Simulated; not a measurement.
**C3H10AlNO: a spread of methods and bases**

Aim: run C3H10AlNO under a spread of inputs, and see what each costs and gives.

Method: the settings change from run to run; program: unnamed code, Gaussian basis.

**1. The molecule**

The structure was relaxed beforehand with PBE0-D4 in a triple-zeta def2 set.

SMILES `C[O][AlH][N](C)C`, 16 atoms, charge 0, spin multiplicity 1.

Atoms are counted from 1 here; the program's logs count them from 0.

Bond lengths: C1–O2 1.394 Å, C1–H7 1.096 Å, C1–H8 1.096 Å, C1–H9 1.098 Å, O2–Al3 1.688 Å, Al3–N4 1.766 Å, Al3–H10 1.579 Å, N4–C5 1.441 Å, N4–C6 1.442 Å, C5–H11 1.100 Å, C5–H12 1.094 Å, C5–H13 1.100 Å, C6–H14 1.092 Å, C6–H15 1.100 Å, C6–H16 1.100 Å. Angles: O2–C1–H7 110.3°, O2–C1–H8 110.3°, O2–C1–H9 112.7°, H7–C1–H8 107.7°, H7–C1–H9 107.8°, H8–C1–H9 107.8°, C1–O2–Al3 135.1°, O2–Al3–N4 116.8°, O2–Al3–H10 122.4°, N4–Al3–H10 120.8°, Al3–N4–C5 123.0°, Al3–N4–C6 124.1°, C5–N4–C6 112.9°, N4–C5–H11 111.7°, N4–C5–H12 110.8°, N4–C5–H13 111.7°, H11–C5–H12 107.6°, H11–C5–H13 107.1° and more.

**2. B97M-V/pcseg-2**

This run has charge -1, multiplicity 2.

in.yaml reads:

```yaml
crystal:
  periodic: [false, false, false]
  atoms:
    - {symbol: C, position_ang: [1.443488, -2.790629, 0.644065]}
    - {symbol: O, position_ang: [0.673596, -1.638835, 0.486745]}
    - {symbol: Al, position_ang: [0.820332, -0.213961, -0.406715]}
    - {symbol: N, position_ang: [-0.479489, 0.969836, -0.237562]}
    - {symbol: C, position_ang: [-0.490542, 2.229866, -0.936965]}
    - {symbol: C, position_ang: [-1.636231, 0.786023, 0.604266]}
    - {symbol: H, position_ang: [0.866145, -3.675634, 0.354401]}
    - {symbol: H, position_ang: [1.736356, -2.911793, 1.692918]}
    - {symbol: H, position_ang: [2.359770, -2.774634, 0.039232]}
    - {symbol: H, position_ang: [2.053313, 0.067878, -1.352223]}
    - {symbol: H, position_ang: [-1.370465, 2.324820, -1.589917]}
    - {symbol: H, position_ang: [0.399506, 2.334925, -1.563680]}
    - {symbol: H, position_ang: [-0.509977, 3.081238, -0.240970]}
    - {symbol: H, position_ang: [-1.589463, -0.177541, 1.115479]}
    - {symbol: H, position_ang: [-2.568476, 0.815690, 0.021500]}
    - {symbol: H, position_ang: [-1.707854, 1.572750, 1.369435]}
basis:
  gaussian: {orbitals: pcseg-2}
total_charge: -1
magnetization: {spin_polarized: true, initial_magnetization: 1}
hamiltonian: {xc: {name: B97M-V}}
output: {forces: true}
```

Started as:

```console
$ dft run in.yaml --threads 2 --pin off --events-out ev --progress --plain --max-ram 20480MiB --backend cuda --devices 0, --max-vram 18GiB
```

The program printed:

```text
Functional definition: B97M-V
  name "B97M-V"
  cite "Mardirossian & Head-Gordon, J. Chem. Phys. 142, 074111 (2015) doi:10.1063/1.4907719"
  cite "Becke, J. Chem. Phys. 107, 8554 (1997) doi:10.1063/1.475007"
  cite "Vydrov & Van Voorhis, J. Chem. Phys. 133, 244103 (2010) doi:10.1063/1.3521275"
  # Of w^i u^j: cxij and so on, Table III.
  parameter cx00 = 1.000
  parameter cx01 = 1.308
  parameter cx02 = 1.901
  parameter cx10 = 0.416
  parameter cx11 = 3.070
  parameter css00 = 1.000
  parameter css02 = -1.855
  parameter css10 = -5.668
  parameter css32 = -20.497
  parameter css42 = -20.364
  parameter cos00 = 1.000
  parameter cos01 = 1.573
  parameter cos03 = -6.298
  parameter cos10 = 2.535
  parameter cos32 = -6.427
  parameter b = 6.0
  parameter c = 0.01
  gx(w, u) = cx00 + cx01*u + cx02*u^2 + (cx10 + cx11*u)*w
  gss(w, u) = css00 + css02*u^2 + css10*w + (css32*w^3 + css42*w^4)*u^2
  gos(w, u) = cos00 + cos01*u + cos03*u^3 + cos10*w + cos32*w^3*u^2
  exchange = spin_sum(e_x_unif_s*gx(b97_w, b97_u_x))
  correlation = spin_sum(e_c_pw_mod_same_spin*gss(b97_w, b97_u_same))
      + integral(e_c_pw_mod_opposite_spin*gos(b97_w_opposite, b97_u_opposite)) + vv10(b, c)
1566 factors; their error is unknown
mean field evaluation 1: about -13396.7609 eV, gradient 4.9e1 eV
mean field evaluation 2: about -13353.7946 eV, gradient 1.0e2 eV
mean field evaluation 4: about -13408.6511 eV, gradient 8.8e0 eV
mean field evaluation 8: about -13409.1179 eV, gradient 5.2e-1 eV
mean field evaluation 16: about -13409.0350 eV, gradient 2.8e-3 eV
mean field evaluation 32: about -13408.2990 eV, gradient 5.9e0 eV
mean field evaluation 64: about -13408.9530 eV, gradient 9.3e-1 eV
mean field -13409.03503101 eV, -492.7729484192 hartree, gradient 3.8e-6 eV, S^2 0.752257; 7 other end points of the search recorded, 0 dependent functions left out
the calculation of the forces begins
reference -13409.03512964 eV, -492.7729520438 hartree; 29, 28 occupied and 295, 296 virtual orbitals, 1566 factors
Total energy: -13409.03512964 eV, -492.7729520438 hartree
Atom 0 at     1.443488    -2.790629     0.644065 Å, force    -0.462518     0.752032    -0.127983 eV/Å
Atom 1 at     0.673596    -1.638835     0.486745 Å, force     0.081511    -1.249365     0.651583 eV/Å
Atom 2 at     0.820332    -0.213961    -0.406715 Å, force     0.998386     0.023885    -0.663914 eV/Å
Atom 3 at    -0.479489     0.969836    -0.237562 Å, force    -1.043313     0.786226     0.234334 eV/Å
Atom 4 at    -0.490542     2.229866    -0.936965 Å, force    -0.001727    -0.566202     0.317038 eV/Å
Atom 5 at    -1.636231     0.786023     0.604266 Å, force     0.553752     0.100073    -0.410270 eV/Å
Atom 6 at     0.866145    -3.675634     0.354401 Å, force     0.091460     0.006349    -0.010415 eV/Å
Atom 7 at     1.736356    -2.911793     1.692918 Å, force     0.053339    -0.027942    -0.069075 eV/Å
Atom 8 at     2.359770    -2.774634     0.039232 Å, force    -0.089017    -0.029560     0.074272 eV/Å
Atom 9 at     2.053313     0.067878    -1.352223 Å, force     0.087388     0.031399    -0.069263 eV/Å
Atom 10 at    -1.370465     2.324820    -1.589917 Å, force    -0.003877     0.034398    -0.028431 eV/Å
Atom 11 at     0.399506     2.334925    -1.563680 Å, force    -0.155560    -0.063283     0.134641 eV/Å
Atom 12 at    -0.509977     3.081238    -0.240970 Å, force     0.005040     0.040880    -0.014568 eV/Å
Atom 13 at    -1.589463    -0.177541     1.115479 Å, force     0.018683     0.166006    -0.105203 eV/Å
Atom 14 at    -2.568476     0.815690     0.021500 Å, force    -0.078306    -0.011866     0.026555 eV/Å
Atom 15 at    -1.707854     1.572750     1.369435 Å, force    -0.055242     0.006969     0.060699 eV/Å
Dipole moment:    -0.483195    -0.062525     0.347478 e Å
```

It took 14 s on 1 × H100 (card shared with other runs) with 2 threads of AMD EPYC 7R13, shared host; peak host memory 1.1 GiB.

Largest force 1.411 eV/Å, ⟨S²⟩ 0.752.

**3. SPW92/aug-pcseg-2**

This run has multiplicity 3, atoms shaken by 0.08 Å.

in.yaml reads:

```yaml
crystal:
  periodic: [false, false, false]
  atoms:
    - {symbol: C, position_ang: [1.430818, -2.694704, 0.649057]}
    - {symbol: O, position_ang: [0.555740, -1.602707, 0.463516]}
    - {symbol: Al, position_ang: [0.940730, -0.248460, -0.301872]}
    - {symbol: N, position_ang: [-0.453212, 1.130820, -0.368449]}
    - {symbol: C, position_ang: [-0.579951, 2.153901, -1.009253]}
    - {symbol: C, position_ang: [-1.592337, 0.765800, 0.660977]}
    - {symbol: H, position_ang: [0.949006, -3.690881, 0.390207]}
    - {symbol: H, position_ang: [1.778502, -2.959787, 1.666983]}
    - {symbol: H, position_ang: [2.216800, -2.783299, -0.013623]}
    - {symbol: H, position_ang: [2.036223, 0.059451, -1.340956]}
    - {symbol: H, position_ang: [-1.429312, 2.362561, -1.676701]}
    - {symbol: H, position_ang: [0.333272, 2.308883, -1.638696]}
    - {symbol: H, position_ang: [-0.435995, 3.023670, -0.273737]}
    - {symbol: H, position_ang: [-1.589276, -0.320203, 1.050058]}
    - {symbol: H, position_ang: [-2.594835, 0.872906, -0.079676]}
    - {symbol: H, position_ang: [-1.649992, 1.614366, 1.341888]}
basis:
  gaussian: {orbitals: aug-pcseg-2}
magnetization: {spin_polarized: true, initial_magnetization: 2}
hamiltonian: {xc: {name: SPW92}}
```

The command is unchanged.

The program printed:

```text
Functional definition: SPW92
  name "SPW92"
  cite "Dirac, Proc. Camb. Phil. Soc. 26, 376 (1930) doi:10.1017/S0305004100016108"
  cite "Slater, Phys. Rev. 81, 385 (1951) doi:10.1103/PhysRev.81.385"
  cite "Perdew & Wang, Phys. Rev. B 45, 13244 (1992) doi:10.1103/PhysRevB.45.13244"
  exchange = slater_x
  correlation = pw_c
1917 factors; their error is unknown
mean field evaluation 1: about -13285.3348 eV, gradient 8.5e1 eV
mean field evaluation 2: about -13029.6658 eV, gradient 2.1e2 eV
mean field evaluation 4: about -13307.1896 eV, gradient 4.7e1 eV
mean field evaluation 8: about -13319.9555 eV, gradient 2.3e0 eV
mean field evaluation 16: about -13319.9232 eV, gradient 1.2e-2 eV
mean field evaluation 32: about -13313.1776 eV, gradient 2.6e1 eV
mean field evaluation 64: about -13319.1901 eV, gradient 4.2e0 eV
mean field evaluation 96: about -13319.8652 eV, gradient 7.6e-1 eV
mean field -13319.92315808 eV, -489.4981474911 hartree, gradient 1.2e-5 eV, S^2 2.002930; 8 other end points of the search recorded, 0 dependent functions left out
reference -13319.92326819 eV, -489.4981515378 hartree; 29, 27 occupied and 481, 483 virtual orbitals, 1917 factors
Total energy: -13319.92326819 eV, -489.4981515378 hartree
```

Run time: 9 s. Hardware: 1 × H100 (card shared with other runs) with 2 threads of AMD EPYC 7R13, shared host; peak host memory 1.4 GiB.

⟨S²⟩ 2.003.

**4. SPW92/pcseg-2**

in.yaml reads:

```yaml
crystal:
  periodic: [false, false, false]
  atoms:
    - {symbol: C, position_ang: [1.443488, -2.790629, 0.644065]}
    - {symbol: O, position_ang: [0.673596, -1.638835, 0.486745]}
    - {symbol: Al, position_ang: [0.820332, -0.213961, -0.406715]}
    - {symbol: N, position_ang: [-0.479489, 0.969836, -0.237562]}
    - {symbol: C, position_ang: [-0.490542, 2.229866, -0.936965]}
    - {symbol: C, position_ang: [-1.636231, 0.786023, 0.604266]}
    - {symbol: H, position_ang: [0.866145, -3.675634, 0.354401]}
    - {symbol: H, position_ang: [1.736356, -2.911793, 1.692918]}
    - {symbol: H, position_ang: [2.359770, -2.774634, 0.039232]}
    - {symbol: H, position_ang: [2.053313, 0.067878, -1.352223]}
    - {symbol: H, position_ang: [-1.370465, 2.324820, -1.589917]}
    - {symbol: H, position_ang: [0.399506, 2.334925, -1.563680]}
    - {symbol: H, position_ang: [-0.509977, 3.081238, -0.240970]}
    - {symbol: H, position_ang: [-1.589463, -0.177541, 1.115479]}
    - {symbol: H, position_ang: [-2.568476, 0.815690, 0.021500]}
    - {symbol: H, position_ang: [-1.707854, 1.572750, 1.369435]}
basis:
  gaussian: {orbitals: pcseg-2}
hamiltonian: {xc: {name: SPW92}}
output: {forces: true}
```

Same command.

The program printed:

```text
Functional definition: SPW92
  name "SPW92"
  cite "Dirac, Proc. Camb. Phil. Soc. 26, 376 (1930) doi:10.1017/S0305004100016108"
  cite "Slater, Phys. Rev. 81, 385 (1951) doi:10.1103/PhysRev.81.385"
  cite "Perdew & Wang, Phys. Rev. B 45, 13244 (1992) doi:10.1103/PhysRevB.45.13244"
  exchange = slater_x
  correlation = pw_c
1566 factors; their error is unknown
mean field evaluation 1: about -13299.8084 eV, gradient 1.1e2 eV
mean field evaluation 2: about -13182.3742 eV, gradient 2.3e2 eV
mean field evaluation 4: about -13324.9334 eV, gradient 2.6e1 eV
mean field evaluation 8: about -13326.2028 eV, gradient 1.7e-1 eV
mean field evaluation 16: about -13326.1246 eV, gradient 9.0e-3 eV
mean field -13326.12458507 eV, -489.7260457296 hartree, gradient 4.3e-5 eV, S^2 0.000000; 0 other end points of the search recorded, 0 dependent functions left out
the calculation of the forces begins
reference -13326.12464750 eV, -489.7260480238 hartree; 28, 28 occupied and 296, 296 virtual orbitals, 1566 factors
Total energy: -13326.12464750 eV, -489.7260480238 hartree
Atom 0 at     1.443488    -2.790629     0.644065 Å, force    -0.267586     0.400379    -0.056106 eV/Å
Atom 1 at     0.673596    -1.638835     0.486745 Å, force     0.033425     0.029943    -0.037374 eV/Å
Atom 2 at     0.820332    -0.213961    -0.406715 Å, force    -0.133800    -0.035038     0.110225 eV/Å
Atom 3 at    -0.479489     0.969836    -0.237562 Å, force    -0.163020     0.120370     0.036066 eV/Å
Atom 4 at    -0.490542     2.229866    -0.936965 Å, force     0.025153    -0.518557     0.272531 eV/Å
Atom 5 at    -1.636231     0.786023     0.604266 Å, force     0.474446     0.065509    -0.341144 eV/Å
Atom 6 at     0.866145    -3.675634     0.354401 Å, force    -0.151015    -0.252476    -0.075274 eV/Å
Atom 7 at     1.736356    -2.911793     1.692918 Å, force     0.084329    -0.044855     0.287894 eV/Å
Atom 8 at     2.359770    -2.774634     0.039232 Å, force     0.262457     0.003918    -0.172363 eV/Å
Atom 9 at     2.053313     0.067878    -1.352223 Å, force     0.063684     0.026173    -0.056862 eV/Å
Atom 10 at    -1.370465     2.324820    -1.589917 Å, force    -0.259090     0.007624    -0.171447 eV/Å
Atom 11 at     0.399506     2.334925    -1.563680 Å, force     0.264234     0.022438    -0.181052 eV/Å
Atom 12 at    -0.509977     3.081238    -0.240970 Å, force    -0.011926     0.223031     0.215502 eV/Å
Atom 13 at    -1.589463    -0.177541     1.115479 Å, force     0.033212    -0.306067     0.150947 eV/Å
Atom 14 at    -2.568476     0.815690     0.021500 Å, force    -0.249624     0.021777    -0.181621 eV/Å
Atom 15 at    -1.707854     1.572750     1.369435 Å, force    -0.004878     0.235832     0.200078 eV/Å
Dipole moment:     0.004853     0.012861    -0.010506 e Å
```

It took 2.3 s on 1 × H100 (card shared with other runs) with 2 threads of AMD EPYC 7R13, shared host; peak host memory 0.83 GiB.

Largest force 0.588 eV/Å, dipole 0.08 D.

**5. PBE/6-31G**

Options: atoms shaken by 0.08 Å, a point charge of 2.00 e beside it, D4 dispersion, the search for lower states set to off.

in.yaml reads:

```yaml
crystal:
  periodic: [false, false, false]
  atoms:
    - {symbol: C, position_ang: [1.570260, -2.847287, 0.623896]}
    - {symbol: O, position_ang: [0.661264, -1.685871, 0.498898]}
    - {symbol: Al, position_ang: [0.747387, -0.157666, -0.512494]}
    - {symbol: N, position_ang: [-0.579794, 0.942327, -0.154137]}
    - {symbol: C, position_ang: [-0.624710, 2.370173, -0.916351]}
    - {symbol: C, position_ang: [-1.710640, 0.694649, 0.652604]}
    - {symbol: H, position_ang: [0.817729, -3.616557, 0.328411]}
    - {symbol: H, position_ang: [1.684918, -2.939637, 1.707054]}
    - {symbol: H, position_ang: [2.374929, -2.812879, 0.012461]}
    - {symbol: H, position_ang: [2.101631, -0.008272, -1.380575]}
    - {symbol: H, position_ang: [-1.352455, 2.434466, -1.631936]}
    - {symbol: H, position_ang: [0.435149, 2.225869, -1.600667]}
    - {symbol: H, position_ang: [-0.620490, 3.120860, -0.286788]}
    - {symbol: H, position_ang: [-1.462115, -0.252781, 0.993071]}
    - {symbol: H, position_ang: [-2.547683, 0.744292, 0.028673]}
    - {symbol: H, position_ang: [-1.604361, 1.446189, 1.346913]}
basis:
  gaussian: {orbitals: 6-31G, point_charges: [{charge: 2.00, position_ang: [5.448, -0.176, 0.142]}]}
hamiltonian: {xc: {name: PBE}, dispersion: d4}
scf: {lower_state_search: off}
```

Started as:

```console
$ dft run in.yaml --threads 2 --pin off --events-out ev --progress --plain --max-ram 20480MiB --backend cpu
```

The program printed:

```text
Functional definition: PBE
  name "PBE"
  cite "Perdew, Burke & Ernzerhof, Phys. Rev. Lett. 77, 3865 (1996) doi:10.1103/PhysRevLett.77.3865"
  parent pbe
  parameter kappa = 0.804
  parameter beta = 0.06672455060314922
  exchange = pbe_x(kappa = kappa, mu = beta*pi^2/3)
  correlation = pbe_c(beta = beta)
these checks for a lower state are left out or cut short: stability, starts, cluster_reference, orbital_swaps, neighbouring_geometries, increment
1046 factors; integrals over basis functions are off by at most 2.1e-4 eV
mean field evaluation 1: about -13376.3461 eV, gradient 8.3e1 eV
mean field evaluation 2: about -13249.3465 eV, gradient 2.1e2 eV
mean field evaluation 4: about -13391.6008 eV, gradient 1.9e1 eV
mean field evaluation 8: about -13392.4573 eV, gradient 5.4e-1 eV
mean field evaluation 16: about -13392.4241 eV, gradient 1.0e-4 eV
mean field -13392.42412408 eV, -492.1625088487 hartree, gradient 7.0e-6 eV, S^2 0.000000; 0 other end points of the search recorded, 0 dependent functions left out
reference -13392.42416674 eV, -492.1625104167 hartree; 28, 28 occupied and 50, 50 virtual orbitals, 1046 factors
Total energy: -13392.72817487 eV, -492.1736825093 hartree
Checks for a lower state left out: stability, starts, cluster_reference, orbital_swaps, neighbouring_geometries, increment
```

Run time: 0.96 s. Hardware: 2 threads of AMD EPYC 7R13, shared host.

**6. B2GP-PLYP/6-31G**

Options: charge -1, multiplicity 2, the search for lower states set to light.

in.yaml reads:

```yaml
crystal:
  periodic: [false, false, false]
  atoms:
    - {symbol: C, position_ang: [1.443488, -2.790629, 0.644065]}
    - {symbol: O, position_ang: [0.673596, -1.638835, 0.486745]}
    - {symbol: Al, position_ang: [0.820332, -0.213961, -0.406715]}
    - {symbol: N, position_ang: [-0.479489, 0.969836, -0.237562]}
    - {symbol: C, position_ang: [-0.490542, 2.229866, -0.936965]}
    - {symbol: C, position_ang: [-1.636231, 0.786023, 0.604266]}
    - {symbol: H, position_ang: [0.866145, -3.675634, 0.354401]}
    - {symbol: H, position_ang: [1.736356, -2.911793, 1.692918]}
    - {symbol: H, position_ang: [2.359770, -2.774634, 0.039232]}
    - {symbol: H, position_ang: [2.053313, 0.067878, -1.352223]}
    - {symbol: H, position_ang: [-1.370465, 2.324820, -1.589917]}
    - {symbol: H, position_ang: [0.399506, 2.334925, -1.563680]}
    - {symbol: H, position_ang: [-0.509977, 3.081238, -0.240970]}
    - {symbol: H, position_ang: [-1.589463, -0.177541, 1.115479]}
    - {symbol: H, position_ang: [-2.568476, 0.815690, 0.021500]}
    - {symbol: H, position_ang: [-1.707854, 1.572750, 1.369435]}
basis:
  gaussian: {orbitals: 6-31G}
total_charge: -1
magnetization: {spin_polarized: true, initial_magnetization: 1}
hamiltonian: {xc: {name: B2GP-PLYP}}
scf: {lower_state_search: light}
output: {forces: true}
```

Same command.

The program printed:

```text
Functional definition: B2GP-PLYP
  name "B2GP-PLYP"
  cite "Karton, Tarnopolsky, Lamère, Schatz & Martin, J. Phys. Chem. A 112, 12868 (2008) doi:10.1021/jp801805p"
  cite "Becke, Phys. Rev. A 38, 3098 (1988) doi:10.1103/PhysRevA.38.3098"
  cite "Lee, Yang & Parr, Phys. Rev. B 37, 785 (1988) doi:10.1103/PhysRevB.37.785"
  parameter a = 0.65
  parameter c = 0.36
  exchange = (1 - a)*b88_x + a*exact_x
  correlation = (1 - c)*lyp_c + c*(mp2_os + mp2_ss)
1047 factors; integrals over basis functions are off by at most 2.0e-4 eV
mean field evaluation 1: about -13377.4545 eV, gradient 2.3e1 eV
mean field evaluation 2: about -13377.4514 eV, gradient 2.3e1 eV
mean field evaluation 4: about -13380.0266 eV, gradient 2.3e0 eV
mean field evaluation 8: about -13380.0838 eV, gradient 2.9e-1 eV
mean field evaluation 16: about -13381.1442 eV, gradient 2.7e-1 eV
mean field -13381.14531455 eV, -491.7480202437 hartree, gradient 5.8e-6 eV, S^2 0.755124; 2 other end points of the search recorded, 0 dependent functions left out
10 core orbitals not correlated: weight in the atoms' cores, before any rotation towards them, 1.000 or more for the frozen orbitals, at most 0.000 for the correlated occupied ones
reference -13381.14545876 eV, -491.7480255434 hartree; 19, 18 occupied and 49, 50 virtual orbitals, 1047 factors
second order -17.26905628 eV of doubles, -0.00000000 eV of singles
the calculation of the forces begins
Total energy: -13387.36231902 eV, -491.9764909440 hartree
Atom 0 at     1.443488    -2.790629     0.644065 Å, force    -0.124299    -0.028744     0.095553 eV/Å
Atom 1 at     0.673596    -1.638835     0.486745 Å, force    -0.440725    -1.785037     1.289665 eV/Å
Atom 2 at     0.820332    -0.213961    -0.406715 Å, force     1.565454     0.734120    -1.445578 eV/Å
Atom 3 at    -0.479489     0.969836    -0.237562 Å, force    -1.417089     1.190883     0.253657 eV/Å
Atom 4 at    -0.490542     2.229866    -0.936965 Å, force     0.086245    -0.154365     0.030210 eV/Å
Atom 5 at    -1.636231     0.786023     0.604266 Å, force     0.144923    -0.074911    -0.051797 eV/Å
Atom 6 at     0.866145    -3.675634     0.354401 Å, force    -0.003164    -0.242181    -0.060514 eV/Å
Atom 7 at     1.736356    -2.911793     1.692918 Å, force     0.147541    -0.111114     0.171003 eV/Å
Atom 8 at     2.359770    -2.774634     0.039232 Å, force     0.146283    -0.082355    -0.049022 eV/Å
Atom 9 at     2.053313     0.067878    -1.352223 Å, force     0.376386     0.096326    -0.283791 eV/Å
Atom 10 at    -1.370465     2.324820    -1.589917 Å, force    -0.206612     0.090713    -0.191626 eV/Å
Atom 11 at     0.399506     2.334925    -1.563680 Å, force     0.048772    -0.026780    -0.016139 eV/Å
Atom 12 at    -0.509977     3.081238    -0.240970 Å, force    -0.004587     0.267821     0.125358 eV/Å
Atom 13 at    -1.589463    -0.177541     1.115479 Å, force     0.062982    -0.047900    -0.013428 eV/Å
Atom 14 at    -2.568476     0.815690     0.021500 Å, force    -0.296603    -0.005853    -0.091802 eV/Å
Atom 15 at    -1.707854     1.572750     1.369435 Å, force    -0.085506     0.179377     0.238250 eV/Å
Dipole moment:    -0.434296     0.027565     0.270014 e Å
```

Run time: 9.5 s. Hardware: 2 threads of AMD EPYC 7R13, shared host; peak memory 0.3 GiB.

Largest force 2.254 eV/Å, ⟨S²⟩ 0.755.

(Continued in part 2 of 2.)
